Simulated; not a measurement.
# TaC: a two-dimensional strain map

The task, for TaC: map the energy over biaxial and axial strain.

Program: an electronic-structure code. Level of theory: DFT PBE, scalar-relativistic, plane waves, PAW. These are calculated values, not measurements.

### Step 1. Starting point

It takes space group Fm-3m (No. 225, cubic). The conventional cell has a = 4.454 Å, b = 4.454 Å, c = 4.454 Å, α = 90.00°, β = 90.00°, γ = 90.00°. Ta (site symmetry m-3m) is surrounded by 6 C at 2.23 Å. C (site symmetry m-3m) has 6 Ta at 2.23 Å as nearest neighbours.

As a file:

```
CELL_PARAMETERS angstrom
0.00000 2.22700 2.22700
2.22700 0.00000 2.22700
2.22700 2.22700 0.00000
ATOMIC_POSITIONS crystal
Ta 0.00000 0.00000 0.00000
C 0.50000 0.50000 0.50000
```

Source of the structure: the Crystallography Open Database.

### Step 2. A first look at the start

input.yaml

```yaml
crystal:
  lattice:
    - [0.0, 2.227, 2.227]
    - [2.227, 0.0, 2.227]
    - [2.227, 2.227, 0.0]
  atoms:
    - { symbol: Ta, position: [0.0, 0.0, 0.0] }
    - { symbol: C, position: [0.5, 0.5, 0.5] }
basis:
  ecutwfc: 420
kpoints:
  mp_grid: { grid: [8, 8, 8] }
hamiltonian:
  xc: pbe
scf:
  occupations: { method: gaussian, width: 0.1 }
output:
  forces: true
  stress: true
  eigenvalues: true
```

Standard output (excerpt; [...] marks lines left out):

```text
[...]
SCF converged after 6 iterations
Free energy (F): -10184.378864 eV
[...]
E sigma→0 (E₀):  -10184.376302 eV
Entropy (-TS):   -0.005124 eV (-2.562 meV/atom)
Fermi energy:    20.242440 eV
[...]
--- Forces (eV/Å), atoms counted from 1 ---
  atom   1  Ta    -0.00000000    -0.00000000     0.00000000
  atom   2  C      0.00000000    -0.00000000    -0.00000000
[...]
--- Stress (GPa, compression-positive) ---
        4.885775       0.000000       0.000000
        0.000000       4.885775      -0.000000
        0.000000      -0.000000       4.885775
  P = ⅓ Tr σ = 4.8858 GPa (48.858 kbar)
--- Band table (eV; the first three rows and the last of 29) ---
  k-point 0: bands = ["-48.7123", "-14.9815", "-14.9815", "-14.9815", "5.2372", "18.7071", "18.7071", "18.7071", "19.5513", "19.5513", "19.5513", "20.7036", "20.7036"]
[...]
```


No relaxation comes first: the listed cell is the starting point.

### Step 3. Zero of the scan

Edit input.yaml of step 2 so:

```diff
@@ -11,3 +11,3 @@
 kpoints:
-  mp_grid: { grid: [8, 8, 8] }
+  mp_grid: { grid: [18, 18, 18] }
 hamiltonian:
@@ -15,3 +15,3 @@
 scf:
-  occupations: { method: gaussian, width: 0.1 }
+  occupations: { method: gaussian, width: 0.15 }
 output:
```

Standard output (excerpt; [...] marks lines left out):

```text
Warning: RAYON_NUM_THREADS=1 ignored (pool sized by the plan → 1); use --threads N
[...]
Pseudopotentials: kind: paw
Pseudopotential: Ta, paw, valence charge 13, recommended cutoff 420 eV (normal), Ta.paw
Pseudopotential: C, paw, valence charge 4, recommended cutoff 420 eV (normal), C.paw
Functional definition: PBE
[...]
Crystal: 2 atoms, lattice volume = 22.090 Å³
Basis set: ecut = 420 eV, 411 PW (Γ), exchange–correlation on 48×48×48 points (8 copies of the dense FFT grid, shifted against one another)
Bands: 13, of which v1, the nominal top of the filled ones, is band 9 counted from 1 (8 counted from 0)
Symmetry: 48 space group operations
Space group: Fm-3m (ITA 225), of the structure as read, at distance tolerance 2.8e-5 Å
k-points: 195 of 5832
[...]
SCF iter   1: F=—  HF=-10184.382072 eV  |F-HF|=—  |Δ(HF+E_count)|=         —  Δρ=1.93e-3  dr2=6.14e-4  ethr=1.77e-3  ⟨swp⟩=5.2  Hψ=12958  notcnv=0
[...]
SCF iter   6: F=-10184.382174 eV  HF=-10184.382174 eV  |F-HF|=5.13e-10  |Δ(HF+E_count)|=   5.89e-9  Δρ=2.68e-6  dr2=8.47e-10  ethr=4.64e-11  ⟨swp⟩=2.9  Hψ=9437  notcnv=0
[...]
SCF converged after 6 iterations
Free energy (F): -10184.382174 eV
[...]
E sigma→0 (E₀):  -10184.377266 eV
Entropy (-TS):   -0.009815 eV (-4.908 meV/atom)
Fermi energy:    20.032547 eV
[...]
--- Forces (eV/Å), atoms counted from 1 ---
  atom   1  Ta    -0.00000000     0.00000000    -0.00000000
  atom   2  C      0.00000000    -0.00000000     0.00000000
[...]
--- Stress (GPa, compression-positive) ---
        4.913973      -0.000000       0.000000
        0.000000       4.913973       0.000000
        0.000000      -0.000000       4.913973
  P = ⅓ Tr σ = 4.9140 GPa (49.140 kbar)
--- Band table (eV; the first three rows and the last of 195) ---
  k-point 0: bands = ["-48.7043", "-14.9744", "-14.9744", "-14.9744", "5.2357", "18.7097", "18.7097", "18.7097", "19.5482", "19.5482", "19.5482", "20.7071", "20.7071"]
[...]
```

It took 1.7 s on 1 thread of an x86-64 CPU, shared host; peak memory 0.49 GiB.

The reference gives a free energy of -10184.3822 eV, pressure 4.91 GPa, largest force 0.000 eV/Å and gap on the mesh none (metal).

### Step 4. Next: a two-dimensional strain map

The cell is strained by p along both x and y and by q along z, with fractional coordinates fixed.

### Step 5. p = -0.050, q = -0.050

Edit input.yaml of step 3 so:

```diff
@@ -2,5 +2,5 @@
   lattice:
-    - [0.0, 2.227, 2.227]
-    - [2.227, 0.0, 2.227]
-    - [2.227, 2.227, 0.0]
+    - [0.0, 2.11565, 2.11565]
+    - [2.11565, 0.0, 2.11565]
+    - [2.11565, 2.11565, 0.0]
   atoms:
```

Standard output (excerpt; [...] marks lines left out):

```text
Warning: RAYON_NUM_THREADS=1 ignored (pool sized by the plan → 1); use --threads N
[...]
[... 4 set-up lines as earlier in the session ...]
[...]
Crystal: 2 atoms, lattice volume = 18.939 Å³
Basis set: ecut = 420 eV, 339 PW (Γ), exchange–correlation on 40×40×40 points (8 copies of the dense FFT grid, shifted against one another)
Bands: 13, of which v1, the nominal top of the filled ones, is band 9 counted from 1 (8 counted from 0)
[... 1 set-up line as earlier in the session ...]
Space group: Fm-3m (ITA 225), of the structure as read, at distance tolerance 2.7e-5 Å
k-points: 195 of 5832
[...]
SCF iter   1: F=—  HF=-10183.658329 eV  |F-HF|=—  |Δ(HF+E_count)|=         —  Δρ=2.42e-3  dr2=3.72e-4  ethr=1.77e-3  ⟨swp⟩=5.2  Hψ=13418  notcnv=0
[...]
SCF iter   6: F=-10183.658484 eV  HF=-10183.658484 eV  |F-HF|=1.27e-10  |Δ(HF+E_count)|=   2.00e-9  Δρ=1.73e-6  dr2=2.27e-10  ethr=9.87e-12  ⟨swp⟩=2.8  Hψ=7603  notcnv=0
[...]
SCF converged after 6 iterations
Free energy (F): -10183.658484 eV
[...]
E sigma→0 (E₀):  -10183.653859 eV
Entropy (-TS):   -0.009249 eV (-4.625 meV/atom)
Fermi energy:    23.560761 eV
[...]
--- Forces (eV/Å), atoms counted from 1 ---
  atom   1  Ta    -0.00000000    -0.00000000    -0.00000000
  atom   2  C      0.00000000    -0.00000000    -0.00000000
[...]
--- Stress (GPa, compression-positive) ---
       77.585874       0.000000       0.000000
        0.000000      77.585874      -0.000000
        0.000000      -0.000000      77.585874
  P = ⅓ Tr σ = 77.5859 GPa (775.859 kbar)
--- Band table (eV; the first three rows and the last of 195) ---
  k-point 0: bands = ["-44.7446", "-10.9698", "-10.9698", "-10.9698", "7.7248", "21.9295", "21.9295", "21.9295", "22.9991", "22.9991", "22.9991", "24.4304", "24.4304"]
[...]
```

Run time: 1.8 s. Hardware: 1 thread of an x86-64 CPU, shared host; peak memory 0.48 GiB.

### Step 6. p = -0.050, q = 0.000

Edit input.yaml of step 5 so:

```diff
@@ -2,4 +2,4 @@
   lattice:
-    - [0.0, 2.11565, 2.11565]
-    - [2.11565, 0.0, 2.11565]
+    - [0.0, 2.11565, 2.227]
+    - [2.11565, 0.0, 2.227]
     - [2.11565, 2.11565, 0.0]
```

Standard output (excerpt; [...] marks lines left out):

```text
[...]
SCF converged after 6 iterations
Free energy (F): -10183.947254 eV
[...]
E sigma→0 (E₀):  -10183.943502 eV
Entropy (-TS):   -0.007504 eV (-3.752 meV/atom)
Fermi energy:    22.371051 eV
[...]
--- Forces (eV/Å), atoms counted from 1 ---
  atom   1  Ta    -0.00000000     0.00000000     0.00000000
  atom   2  C      0.00000000     0.00000000    -0.00000000
[...]
--- Stress (GPa, compression-positive) ---
       66.416002       0.000000       0.000000
        0.000000      66.416002      -0.000000
        0.000000       0.000000      19.632092
  P = ⅓ Tr σ = 50.8214 GPa (508.214 kbar)
--- Band table (eV; the first three rows and the last of 480) ---
  k-point 0: bands = ["-46.0937", "-12.3668", "-12.3366", "-12.3366", "6.8375", "20.3722", "21.0673", "21.0673", "21.5516", "21.9278", "21.9278", "22.6053", "23.5254"]
[...]
```

Wall time 3.9 s (1 thread of an x86-64 CPU, shared host); peak memory 0.56 GiB.

### Step 7. Point p = -0.050, q = 0.050

Edit input.yaml of step 6 so:

```diff
@@ -2,4 +2,4 @@
   lattice:
-    - [0.0, 2.11565, 2.227]
-    - [2.11565, 0.0, 2.227]
+    - [0.0, 2.11565, 2.33835]
+    - [2.11565, 0.0, 2.33835]
     - [2.11565, 2.11565, 0.0]
```

Standard output (excerpt; [...] marks lines left out):

```text
[...]
SCF converged after 6 iterations
Free energy (F): -10183.955600 eV
[...]
E sigma→0 (E₀):  -10183.952151 eV
Entropy (-TS):   -0.006897 eV (-3.449 meV/atom)
Fermi energy:    21.242192 eV
[...]
--- Forces (eV/Å), atoms counted from 1 ---
  atom   1  Ta     0.00000000     0.00000000     0.00000000
  atom   2  C     -0.00000000    -0.00000000    -0.00000000
[...]
--- Stress (GPa, compression-positive) ---
       57.033594       0.000000      -0.000000
        0.000000      57.033594      -0.000000
       -0.000000      -0.000000     -13.727335
  P = ⅓ Tr σ = 33.4466 GPa (334.466 kbar)
--- Band table (eV; the first three rows and the last of 480) ---
  k-point 0: bands = ["-47.3136", "-13.6607", "-13.5595", "-13.5595", "6.0354", "18.9958", "20.2878", "20.2878", "20.3135", "20.7862", "20.9150", "20.9150", "22.6636"]
[...]
```

Wall time 4.1 s (1 thread of an x86-64 CPU, shared host); peak memory 0.56 GiB.

### Step 8. p = 0.000, q = -0.050

Edit input.yaml of step 7 so:

```diff
@@ -2,5 +2,5 @@
   lattice:
-    - [0.0, 2.11565, 2.33835]
-    - [2.11565, 0.0, 2.33835]
-    - [2.11565, 2.11565, 0.0]
+    - [0.0, 2.227, 2.11565]
+    - [2.227, 0.0, 2.11565]
+    - [2.227, 2.227, 0.0]
   atoms:
```

Standard output (excerpt; [...] marks lines left out):

```text
[...]
SCF converged after 6 iterations
Free energy (F): -10184.191465 eV
[...]
E sigma→0 (E₀):  -10184.188305 eV
Entropy (-TS):   -0.006319 eV (-3.160 meV/atom)
Fermi energy:    21.184337 eV
[...]
--- Forces (eV/Å), atoms counted from 1 ---
  atom   1  Ta    -0.00000000     0.00000000     0.00000000
  atom   2  C      0.00000000    -0.00000000     0.00000000
[...]
--- Stress (GPa, compression-positive) ---
       12.267647       0.000000       0.000000
        0.000000      12.267647       0.000000
        0.000000       0.000000      55.366422
  P = ⅓ Tr σ = 26.6339 GPa (266.339 kbar)
--- Band table (eV; the first three rows and the last of 480) ---
  k-point 0: bands = ["-47.4131", "-13.6876", "-13.6876", "-13.6672", "6.0089", "19.5528", "19.5528", "20.1820", "20.5300", "20.5300", "20.9007", "21.5379", "22.0776"]
[...]
```

Wall time 3.6 s (1 thread of an x86-64 CPU, shared host); peak memory 0.57 GiB.

### Step 9. Point p = 0.000, q = 0.050

Edit input.yaml of step 8 so:

```diff
@@ -2,4 +2,4 @@
   lattice:
-    - [0.0, 2.227, 2.11565]
-    - [2.227, 0.0, 2.11565]
+    - [0.0, 2.227, 2.33835]
+    - [2.227, 0.0, 2.33835]
     - [2.227, 2.227, 0.0]
```

Standard output (excerpt; [...] marks lines left out):

```text
[...]
SCF converged after 6 iterations
Free energy (F): -10184.306375 eV
[...]
E sigma→0 (E₀):  -10184.301936 eV
Entropy (-TS):   -0.008879 eV (-4.440 meV/atom)
Fermi energy:    19.021840 eV
[...]
--- Forces (eV/Å), atoms counted from 1 ---
  atom   1  Ta    -0.00000000     0.00000000    -0.00000000
  atom   2  C      0.00000000     0.00000000    -0.00000000
[...]
--- Stress (GPa, compression-positive) ---
       -1.145894       0.000000       0.000000
        0.000000      -1.145894       0.000000
        0.000000       0.000000     -24.135710
  P = ⅓ Tr σ = -8.8092 GPa (-88.092 kbar)
--- Band table (eV; the first three rows and the last of 480) ---
  k-point 0: bands = ["-49.8640", "-16.1792", "-16.1236", "-16.1236", "4.5320", "17.4061", "17.9542", "17.9542", "18.3999", "18.6106", "18.6106", "19.1844", "19.9167"]
[...]
```

Run time: 4.2 s. Hardware: 1 thread of an x86-64 CPU, shared host; peak memory 0.58 GiB.

### Step 10. Point p = 0.050, q = -0.050

Edit input.yaml of step 9 so:

```diff
@@ -2,5 +2,5 @@
   lattice:
-    - [0.0, 2.227, 2.33835]
-    - [2.227, 0.0, 2.33835]
-    - [2.227, 2.227, 0.0]
+    - [0.0, 2.33835, 2.11565]
+    - [2.33835, 0.0, 2.11565]
+    - [2.33835, 2.33835, 0.0]
   atoms:
```

Standard output (excerpt; [...] marks lines left out):

```text
[...]
SCF converged after 6 iterations
Free energy (F): -10184.090532 eV
[...]
E sigma→0 (E₀):  -10184.086674 eV
Entropy (-TS):   -0.007716 eV (-3.858 meV/atom)
Fermi energy:    19.085207 eV
[...]
--- Forces (eV/Å), atoms counted from 1 ---
  atom   1  Ta    -0.00000000     0.00000000    -0.00000000
  atom   2  C      0.00000000     0.00000000     0.00000000
[...]
--- Stress (GPa, compression-positive) ---
      -22.985984       0.000000       0.000000
        0.000000     -22.985984       0.000000
        0.000000       0.000000      37.086389
  P = ⅓ Tr σ = -2.9619 GPa (-29.619 kbar)
--- Band table (eV; the first three rows and the last of 480) ---
  k-point 0: bands = ["-49.7647", "-16.0789", "-16.0789", "-16.0190", "4.5509", "17.5084", "17.5084", "18.4166", "18.4166", "18.5755", "18.9735", "19.0474", "19.6174"]
[...]
```

Run time: 3.8 s. Hardware: 1 thread of an x86-64 CPU, shared host; peak memory 0.58 GiB.

### Step 11. Point p = 0.050, q = 0.000

Edit input.yaml of step 10 so:

```diff
@@ -2,4 +2,4 @@
   lattice:
-    - [0.0, 2.33835, 2.11565]
-    - [2.33835, 0.0, 2.11565]
+    - [0.0, 2.33835, 2.227]
+    - [2.33835, 0.0, 2.227]
     - [2.33835, 2.33835, 0.0]
```

Standard output (excerpt; [...] marks lines left out):

```text
Warning: RAYON_NUM_THREADS=1 ignored (pool sized by the plan → 1); use --threads N
[...]
[... 4 set-up lines as earlier in the session ...]
[...]
Crystal: 2 atoms, lattice volume = 24.354 Å³
Basis set: ecut = 420 eV, 499 PW (Γ), exchange–correlation on 48×48×48 points (8 copies of the dense FFT grid, shifted against one another)
Bands: 13, of which v1, the nominal top of the filled ones, is band 9 counted from 1 (8 counted from 0)
Symmetry: 16 space group operations
Space group: I4/mmm (ITA 139), of the structure as read, at distance tolerance 2.9e-5 Å
k-points: 480 of 5832
[...]
SCF iter   1: F=—  HF=-10184.192115 eV  |F-HF|=—  |Δ(HF+E_count)|=         —  Δρ=3.15e-3  dr2=2.98e-3  ethr=1.77e-3  ⟨swp⟩=5.5  Hψ=31537  notcnv=0
[...]
SCF iter   6: F=-10184.191311 eV  HF=-10184.191311 eV  |F-HF|=1.80e-9  |Δ(HF+E_count)|=   2.82e-8  Δρ=4.42e-6  dr2=3.06e-9  ethr=1.33e-10  ⟨swp⟩=2.9  Hψ=23397  notcnv=0
[...]
SCF converged after 6 iterations
Free energy (F): -10184.191311 eV
[...]
E sigma→0 (E₀):  -10184.187566 eV
Entropy (-TS):   -0.007491 eV (-3.745 meV/atom)
Fermi energy:    18.012883 eV
[...]
--- Forces (eV/Å), atoms counted from 1 ---
  atom   1  Ta    -0.00000000    -0.00000000     0.00000000
  atom   2  C      0.00000000     0.00000000     0.00000000
[...]
--- Stress (GPa, compression-positive) ---
      -28.245144       0.000000       0.000000
        0.000000     -28.245144       0.000000
        0.000000       0.000000      -7.116303
  P = ⅓ Tr σ = -21.2022 GPa (-212.022 kbar)
--- Band table (eV; the first three rows and the last of 480) ---
  k-point 0: bands = ["-50.9997", "-17.2958", "-17.2958", "-17.2437", "3.8731", "16.6856", "16.6856", "17.1798", "17.5079", "17.5079", "17.7071", "18.2751", "18.6874"]
[...]
```

Run time: 4.1 s. Hardware: 1 thread of an x86-64 CPU, shared host; peak memory 0.56 GiB.

### Step 12. At p = 0.050, q = 0.050

Edit input.yaml of step 11 so:

```diff
@@ -2,4 +2,4 @@
   lattice:
-    - [0.0, 2.33835, 2.227]
-    - [2.33835, 0.0, 2.227]
+    - [0.0, 2.33835, 2.33835]
+    - [2.33835, 0.0, 2.33835]
     - [2.33835, 2.33835, 0.0]
```

Standard output (excerpt; [...] marks lines left out):

```text
[...]
SCF converged after 6 iterations
Free energy (F): -10184.030383 eV
[...]
E sigma→0 (E₀):  -10184.025078 eV
Entropy (-TS):   -0.010610 eV (-5.305 meV/atom)
Fermi energy:    17.034464 eV
[...]
--- Forces (eV/Å), atoms counted from 1 ---
  atom   1  Ta    -0.00000000     0.00000000    -0.00000000
  atom   2  C      0.00000000    -0.00000000    -0.00000000
[...]
--- Stress (GPa, compression-positive) ---
      -32.282291       0.000000       0.000000
        0.000000     -32.282291      -0.000000
       -0.000000       0.000000     -32.282291
  P = ⅓ Tr σ = -32.2823 GPa (-322.823 kbar)
--- Band table (eV; the first three rows and the last of 195) ---
  k-point 0: bands = ["-52.1096", "-18.3825", "-18.3825", "-18.3825", "3.2556", "15.9468", "15.9468", "15.9468", "16.6444", "16.6444", "16.6444", "17.5440", "17.5440"]
[...]
```

Run time: 1.9 s. Hardware: 1 thread of an x86-64 CPU, shared host; peak memory 0.51 GiB.

### Step 13. p = -0.050, q = -0.025

Edit input.yaml of step 12 so:

```diff
@@ -2,5 +2,5 @@
   lattice:
-    - [0.0, 2.33835, 2.33835]
-    - [2.33835, 0.0, 2.33835]
-    - [2.33835, 2.33835, 0.0]
+    - [0.0, 2.11565, 2.171325]
+    - [2.11565, 0.0, 2.171325]
+    - [2.11565, 2.11565, 0.0]
   atoms:
```

Standard output (excerpt; [...] marks lines left out):

```text
Warning: RAYON_NUM_THREADS=1 ignored (pool sized by the plan → 1); use --threads N
[...]
[... 4 set-up lines as earlier in the session ...]
[...]
Crystal: 2 atoms, lattice volume = 19.438 Å³
Basis set: ecut = 420 eV, 363 PW (Γ), exchange–correlation on 48×48×40 points (8 copies of the dense FFT grid, shifted against one another)
Bands: 13, of which v1, the nominal top of the filled ones, is band 9 counted from 1 (8 counted from 0)
[... 1 set-up line as earlier in the session ...]
Space group: I4/mmm (ITA 139), of the structure as read, at distance tolerance 2.7e-5 Å
k-points: 480 of 5832
[...]
SCF iter   1: F=—  HF=-10183.847853 eV  |F-HF|=—  |Δ(HF+E_count)|=         —  Δρ=2.19e-3  dr2=2.71e-4  ethr=1.77e-3  ⟨swp⟩=5.2  Hψ=32757  notcnv=0
[...]
SCF iter   6: F=-10183.848075 eV  HF=-10183.848075 eV  |F-HF|=3.38e-10  |Δ(HF+E_count)|=   2.32e-9  Δρ=2.78e-6  dr2=5.61e-10  ethr=1.62e-11  ⟨swp⟩=2.9  Hψ=19961  notcnv=0
[...]
SCF converged after 6 iterations
Free energy (F): -10183.848075 eV
[...]
E sigma→0 (E₀):  -10183.844114 eV
Entropy (-TS):   -0.007921 eV (-3.960 meV/atom)
Fermi energy:    22.951924 eV
[...]
--- Forces (eV/Å), atoms counted from 1 ---
  atom   1  Ta    -0.00000000     0.00000000    -0.00000000
  atom   2  C      0.00000000    -0.00000000    -0.00000000
[...]
--- Stress (GPa, compression-positive) ---
       71.540315       0.000000       0.000000
        0.000000      71.540315       0.000000
        0.000000       0.000000      45.337529
  P = ⅓ Tr σ = 62.8061 GPa (628.061 kbar)
--- Band table (eV; the first three rows and the last of 480) ---
  k-point 0: bands = ["-45.4361", "-11.6800", "-11.6729", "-11.6729", "7.2693", "21.1258", "21.4872", "21.4872", "22.2441", "22.4564", "22.4564", "23.5279", "23.9721"]
[...]
```

Run time: 4.1 s. Hardware: 1 thread of an x86-64 CPU, shared host; peak memory 0.55 GiB.

### Step 14. p = -0.050, q = 0.025

Edit input.yaml of step 13 so:

```diff
@@ -2,4 +2,4 @@
   lattice:
-    - [0.0, 2.11565, 2.171325]
-    - [2.11565, 0.0, 2.171325]
+    - [0.0, 2.11565, 2.282675]
+    - [2.11565, 0.0, 2.282675]
     - [2.11565, 2.11565, 0.0]
```

Standard output (excerpt; [...] marks lines left out):

```text
[...]
SCF converged after 6 iterations
Free energy (F): -10183.977200 eV
[...]
E sigma→0 (E₀):  -10183.973469 eV
Entropy (-TS):   -0.007463 eV (-3.732 meV/atom)
Fermi energy:    21.785036 eV
[...]
--- Forces (eV/Å), atoms counted from 1 ---
  atom   1  Ta    -0.00000000     0.00000000     0.00000000
  atom   2  C      0.00000000     0.00000000     0.00000000
[...]
--- Stress (GPa, compression-positive) ---
       61.532897       0.000000       0.000000
        0.000000      61.532897      -0.000000
        0.000000       0.000000       0.550555
  P = ⅓ Tr σ = 41.2054 GPa (412.054 kbar)
--- Band table (eV; the first three rows and the last of 480) ---
  k-point 0: bands = ["-46.7200", "-13.0297", "-12.9648", "-12.9648", "6.4279", "19.6647", "20.6670", "20.6670", "20.9112", "21.4166", "21.4166", "21.6843", "23.0899"]
[...]
```

Wall time 3.8 s (1 thread of an x86-64 CPU, shared host); peak memory 0.56 GiB.

### Step 15. p = -0.025, q = -0.050

Edit input.yaml of step 14 so:

```diff
@@ -2,5 +2,5 @@
   lattice:
-    - [0.0, 2.11565, 2.282675]
-    - [2.11565, 0.0, 2.282675]
-    - [2.11565, 2.11565, 0.0]
+    - [0.0, 2.171325, 2.11565]
+    - [2.171325, 0.0, 2.11565]
+    - [2.171325, 2.171325, 0.0]
   atoms:
```

Standard output (excerpt; [...] marks lines left out):

```text
Warning: RAYON_NUM_THREADS=1 ignored (pool sized by the plan → 1); use --threads N
[...]
[... 4 set-up lines as earlier in the session ...]
[...]
Crystal: 2 atoms, lattice volume = 19.949 Å³
Basis set: ecut = 420 eV, 387 PW (Γ), exchange–correlation on 48×48×48 points (8 copies of the dense FFT grid, shifted against one another)
Bands: 13, of which v1, the nominal top of the filled ones, is band 9 counted from 1 (8 counted from 0)
[... 2 set-up lines as earlier in the session ...]
k-points: 480 of 5832
[...]
SCF iter   1: F=—  HF=-10184.025026 eV  |F-HF|=—  |Δ(HF+E_count)|=         —  Δρ=2.00e-3  dr2=2.29e-4  ethr=1.77e-3  ⟨swp⟩=5.2  Hψ=32558  notcnv=0
[...]
SCF iter   6: F=-10184.025265 eV  HF=-10184.025265 eV  |F-HF|=5.37e-10  |Δ(HF+E_count)|=   2.87e-9  Δρ=3.33e-6  dr2=8.44e-10  ethr=2.94e-11  ⟨swp⟩=2.0  Hψ=20596  notcnv=0
[...]
SCF converged after 6 iterations
Free energy (F): -10184.025265 eV
[...]
E sigma→0 (E₀):  -10184.021555 eV
Entropy (-TS):   -0.007420 eV (-3.710 meV/atom)
Fermi energy:    22.335862 eV
[...]
--- Forces (eV/Å), atoms counted from 1 ---
  atom   1  Ta    -0.00000000     0.00000000     0.00000000
  atom   2  C      0.00000000     0.00000000     0.00000000
[...]
--- Stress (GPa, compression-positive) ---
       40.579650       0.000000       0.000000
        0.000000      40.579650       0.000000
        0.000000       0.000000      65.202417
  P = ⅓ Tr σ = 48.7872 GPa (487.872 kbar)
--- Band table (eV; the first three rows and the last of 480) ---
  k-point 0: bands = ["-46.1204", "-12.3715", "-12.3715", "-12.3661", "6.8297", "20.6950", "20.6950", "21.0374", "21.7135", "21.7135", "21.9271", "22.9292", "23.2733"]
[...]
```

It took 3.9 s on 1 thread of an x86-64 CPU, shared host; peak memory 0.55 GiB.

(Part 1 of 2 ends here.)
